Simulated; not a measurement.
# AgI: response to strain

Aim: deform AgI (equal xy, yz and zx engineering shear strains of +1 %) and compute stress, forces and field gradients with LAPW, PAW and all-electron datasets made for the crystal.

Computed with an electronic-structure code (DFT PBEsol, scalar-relativistic, unless a step's input says otherwise).

## (1) Starting point

It takes space group Fm-3m (No. 225, cubic). Conventional cell: a = 6.067 Å, b = 6.067 Å, c = 6.067 Å, α = 90.00°, β = 90.00°, γ = 90.00°. Ag (site symmetry m-3m) is surrounded by 6 I at 3.03 Å. I (site symmetry m-3m) is surrounded by 6 Ag at 3.03 Å.

As a file:

```
CELL_PARAMETERS angstrom
0.00000 3.03350 3.03350
3.03350 0.00000 3.03350
3.03350 3.03350 0.00000
ATOMIC_POSITIONS crystal
Ag 0.00000 0.00000 0.00000
I 0.50000 0.50000 0.50000
```

Atoms are numbered in the order of the input: Ag1, I2.

## (2) The deformed structure

Space group Fm-3m before, R-3m after.

## (3) LAPW, all electrons

File input.yaml:

```yaml
crystal:
  lattice:
    - [0.030335, 3.0486675, 3.0486675]
    - [3.0486675, 0.030335, 3.0486675]
    - [3.0486675, 3.0486675, 0.030335]
  atoms:
    - { symbol: Ag, position: [0.0, 0.0, 0.0] }
    - { symbol: I, position: [0.5, 0.5, 0.5] }
kpoints:
  mp_grid: { grid: [8, 8, 8] }
  band_path:
    path:
      - [0.0, 0.0, 0.0]
      - [0.5, 0.5, 0.5]
      - [0.247543133, 0.5, 0.752456867]
      - [-0.247543133, 0.247543133, 0.5]
      - [0.0, 0.0, 0.5]
      - [0.0, 0.0, 0.0]
      - [-0.3737715665, 0.0, 0.3737715665]
      - [0.0, 0.3737715665, 0.6262284335]
      - [0.0, 0.5, 0.5]
    npoints: 5
scf:
  occupations: { method: fermi_dirac, width: 0.01 }
hamiltonian:
  xc: pbesol
  pseudopotentials: { kind: all_electron, lapw: { basis_error: 0.00025 } }
output:
  forces: true
  stress: true
  eigenvalues: true
```

Run with:

```sh
> dft run input.yaml --threads 1 --pin off --max-ram 3072MiB --backend cpu --events-out ev --progress --plain --runs-dir out
```

The program printed, shortened:

```text
LAPW: plane waves up to 7.919 Å⁻¹, error target 2.5e-4 eV per atom; small_component_spin mean_spin; Ag in spheres of 1.540 Å, 19 of its electrons in bands, Dirac shells []; I in spheres of 1.493 Å, 25 of its electrons in bands, Dirac shells []
[...]
Pseudopotentials: kind: all_electron
Pseudopotential: Ag, LAPW, valence charge 19, Koelling and Harmon's equation, gaussian nucleus
Pseudopotential: I, LAPW, valence charge 25, Koelling and Harmon's equation, gaussian nucleus
Functional definition: PBEsol
[...]
Crystal: 2 atoms, lattice volume = 55.825 Å³
Basis set: ecut = 238.9232897994266 eV, 477 PW (Γ), exchange–correlation at level 2
Bands: 27, of which v1, the nominal top of the filled ones, is band 22 counted from 1 (21 counted from 0)
Symmetry: 12 space group operations
Space group: R-3m (ITA 166), of the structure as read, at distance tolerance 3.8e-5 Å
k-points: 65 of 512
[...]
SCF iter   1: F=—  HF=-338149.675591 eV  |F-HF|=—  |Δ(HF+E_count)|=         —  Δρ=1.02e-2  dr2=1.11e-1  ethr=2.51e-4  ⟨swp⟩=3.0  Hψ=11678  notcnv=0
[...]
SCF iter   7: F=-338149.571856 eV  HF=-338149.571856 eV  |F-HF|=1.11e-9  |Δ(HF+E_count)|=   5.82e-9  Δρ=1.27e-6  dr2=7.09e-10  ethr=1.98e-10  ⟨swp⟩=2.8  Hψ=5148  notcnv=0
[...]
NSCF: frozen V_eff on 41 k-points
SCF converged after 7 iterations
Free energy (F): -338149.571856 eV
[...]
E sigma→0 (E₀):  -338149.571856 eV
Fermi energy:    11.408931 eV
[...]
--- Forces (eV/Å), atoms counted from 1 ---
  atom   1  Ag    -0.00000000    -0.00000000    -0.00000000
  atom   2  I      0.00000000     0.00000000     0.00000000
[...]
--- Stress (GPa, compression-positive) ---
       -1.700206      -0.110356      -0.110356
       -0.110356      -1.700206      -0.110356
       -0.110356      -0.110356      -1.700206
  P = ⅓ Tr σ = -1.7002 GPa (-17.002 kbar)
--- Band table (eV; the first three rows and the last of 65) ---
  k-point 0: bands = ["-163.6925", "-110.7593", "-110.7549", "-110.7549", "-79.4274", "-42.9694", "-42.9694", "-42.9691", "-33.6694", "-33.6693", "-33.6693", "-33.6650", "-33.6650", "-1.9927", "7.8169", "7.8169", "7.8527", "7.8697", "7.8697", "9.6683", "9.7635", "9.7635", "12.0403", [...]
[...]
```

Wall time 13 s (1 thread of Intel Xeon 6975P-C (Granite Rapids), shared host); peak memory 0.51 GiB.

In short: pressure -1.70 GPa; gap 0.49 eV, indirect from T to F.

## (4) PAW on the default files

File input.yaml:

```yaml
crystal:
  lattice:
    - [0.030335, 3.0486675, 3.0486675]
    - [3.0486675, 0.030335, 3.0486675]
    - [3.0486675, 3.0486675, 0.030335]
  atoms:
    - { symbol: Ag, position: [0.0, 0.0, 0.0] }
    - { symbol: I, position: [0.5, 0.5, 0.5] }
kpoints:
  mp_grid: { grid: [8, 8, 8] }
scf:
  occupations: { method: fermi_dirac, width: 0.01 }
hamiltonian:
  xc: pbesol
  pseudopotentials: { kind: paw }
output:
  forces: true
  stress: true
  eigenvalues: true
  efg: { contact_densities: true }
```

Run with:

```sh
> dft run input.yaml --threads 1 --pin off --max-ram 3072MiB --backend cpu --events-out ev --progress --plain --runs-dir out
```

The program printed, shortened:

```text
Ag, I: output.efg is read without spin–orbit coupling, which moves field gradients at and beside such atoms by some per cent and up to a factor of two; PAW files take it under magnetization.noncollinear and magnetization.spin_orbit
[...]
Pseudopotentials: kind: paw
Pseudopotential: Ag, paw, valence charge 19, recommended cutoff 420 eV (normal)
Pseudopotential: I, paw, valence charge 17, recommended cutoff 420 eV (normal)
[... 1 set-up line as earlier in the session ...]
[...]
Crystal: 2 atoms, lattice volume = 55.825 Å³
Basis set: ecut = 420 eV, 1079 PW (Γ), exchange–correlation on 60×60×60 points (8 copies of the dense FFT grid, shifted against one another)
Bands: 22, of which v1, the nominal top of the filled ones, is band 18 counted from 1 (17 counted from 0)
[... 2 set-up lines as earlier in the session ...]
k-points: 65 of 512
[...]
SCF converged after 6 iterations
Free energy (F): -14954.806981 eV
[...]
E sigma→0 (E₀):  -14954.806981 eV
Fermi energy:    9.807827 eV
[...]
--- Forces (eV/Å), atoms counted from 1 ---
  atom   1  Ag     0.00000000     0.00000000     0.00000000
  atom   2  I      0.00000000     0.00000000    -0.00000000
[...]
--- Stress (GPa, compression-positive) ---
       -1.707961      -0.110550      -0.110550
       -0.110550      -1.707961      -0.110550
       -0.110550      -0.110550      -1.707961
  P = ⅓ Tr σ = -1.7080 GPa (-17.080 kbar)
--- PAW observables at the nuclei: V_zz in 10²¹ V/m², potentials from the cell's mean, atoms counted from 1 ---
  atom   1  Ag V_zz =    -0.172464   η = 0.0000   by run symmetry: allowed
            electrostatic potential = -7476.670994 V   contact ρ = 946949.680553 e/Å³
  atom   2  I  V_zz =    +1.711530   η = 0.0000   by run symmetry: allowed
            electrostatic potential = -8890.396535 V   contact ρ = 1601691.758388 e/Å³
--- Band table (eV; the first three rows and the last of 65) ---
[... band rows left out ...]
[...]
```

Wall time 3.3 s (1 thread of Intel Xeon 6975P-C (Granite Rapids), shared host); peak memory 0.49 GiB.

This run gives: pressure -1.71 GPa; gap on the k mesh 0.49 eV; Vzz Ag1 -0.17 (η = 0.00), I2 1.71 (η = 0.00) (10²¹ V/m²).

## (5) All-electron PAW on datasets made for the crystal

Edit input.yaml of step 4 so:

```diff
@@ -14,3 +14,3 @@
   xc: pbesol
-  pseudopotentials: { kind: paw }
+  pseudopotentials: { kind: all_electron, datasets: crystal }
 output:
```

Run with:

```sh
> dft run input.yaml --threads 1 --pin off --max-ram 3072MiB --backend cpu --events-out ev --progress --plain --runs-dir out
```

The program printed, shortened:

```text
[...]
Ag, I: output.efg is read without spin–orbit coupling, which moves field gradients at and beside such atoms by some per cent and up to a factor of two; PAW files take it under magnetization.noncollinear and magnetization.spin_orbit
[...]
[... 1 set-up line as earlier in the session ...]
Pseudopotential: Ag, paw, valence charge 19, recommended cutoff 240 eV (normal), Koelling and Harmon's equation, gaussian nucleus
Pseudopotential: I, paw, valence charge 17, recommended cutoff 240 eV (normal), Koelling and Harmon's equation, gaussian nucleus
[... 1 set-up line as earlier in the session ...]
[...]
Crystal: 2 atoms, lattice volume = 55.825 Å³
Basis set: ecut = 240 eV, 477 PW (Γ), exchange–correlation on 48×48×48 points (8 copies of the dense FFT grid, shifted against one another)
Bands: 13, of which v1, the nominal top of the filled ones, is band 9 counted from 1 (8 counted from 0)
[...]
  atom   1  Ag     0.00000000     0.00000000     0.00000000
  atom   2  I      0.00000000    -0.00000000     0.00000000
[...]
--- Stress (GPa, compression-positive) ---
       -1.700788      -0.110350      -0.110350
       -0.110350      -1.700788      -0.110350
       -0.110350      -0.110350      -1.700788
  P = ⅓ Tr σ = -1.7008 GPa (-17.008 kbar)
  It holds what live shells' own plane waves past their cutoff add
--- PAW observables at the nuclei: V_zz in 10²¹ V/m², potentials from the cell's mean, atoms counted from 1 ---
  atom   1  Ag V_zz =    -0.177659   η = 0.0000   by run symmetry: allowed
            electrostatic potential = -7474.726717 V   contact ρ = 946943.334630 e/Å³
  atom   2  I  V_zz =    +1.718156   η = 0.0000   by run symmetry: allowed
            electrostatic potential = -8888.388417 V   contact ρ = 1601485.844397 e/Å³
--- Band table (eV; the first three rows and the last of 65) ---
  k-point 0: bands = ["-1.9928", "7.8168", "7.8168", "7.8528", "7.8697", "7.8697", "9.6683", "9.7634", "9.7634", "12.0403", "19.1453"]
[...]
```

Wall time 5.5 s (1 thread of Intel Xeon 6975P-C (Granite Rapids), shared host); peak memory 0.55 GiB.

Result: pressure -1.70 GPa; gap on the k mesh 0.49 eV; Vzz Ag1 -0.18 (η = 0.00), I2 1.72 (η = 0.00) (10²¹ V/m²).

## (6) Side by side

Stress (GPa, compression positive):

```csv
method,xx,yy,zz,yz,xz,xy
LAPW,-1.70,-1.70,-1.70,-0.11,-0.11,-0.11
PAW,-1.71,-1.71,-1.71,-0.11,-0.11,-0.11
crystal datasets,-1.70,-1.70,-1.70,-0.11,-0.11,-0.11
```

```
          method  pressure (GPa)  gap on the k mesh (eV)  Vzz Ag1 (10²¹ V/m²)  Vzz I2 (10²¹ V/m²)  SCF cycles, all passes
            LAPW           -1.70                    0.49                    –                   –                       7
             PAW           -1.71                    0.49                -0.17                1.71                       6
crystal datasets           -1.70                    0.49                -0.18                1.72                       8
```

## (7) Outcome

| quantity | value |
| --- | --- |
| pressure | LAPW -1.70, PAW -1.71, crystal datasets -1.70 GPa |
| largest shear or deviatoric stress (LAPW) | 0.11 GPa |

**Reading.** The largest part of the stress beyond the pressure is 0.11 GPa in size; the atoms are carried along and not relaxed. No run of the undeformed cell stands beside it, so the pressure holds what the given cell had before the change. PAW: stress within 0.01 GPa of LAPW. Crystal datasets: stress within 0.01 GPa of LAPW. Spin-orbit coupling is left out, though the cell holds I; in elements this heavy it can shift bands and gaps by tenths of an eV.

The gaps are Kohn-Sham values of a semilocal functional, not quasiparticle or optical gaps. Such gaps usually fall short of the measured ones; spin-orbit coupling, left out here, narrows gaps with I, so the two errors partly cancel.
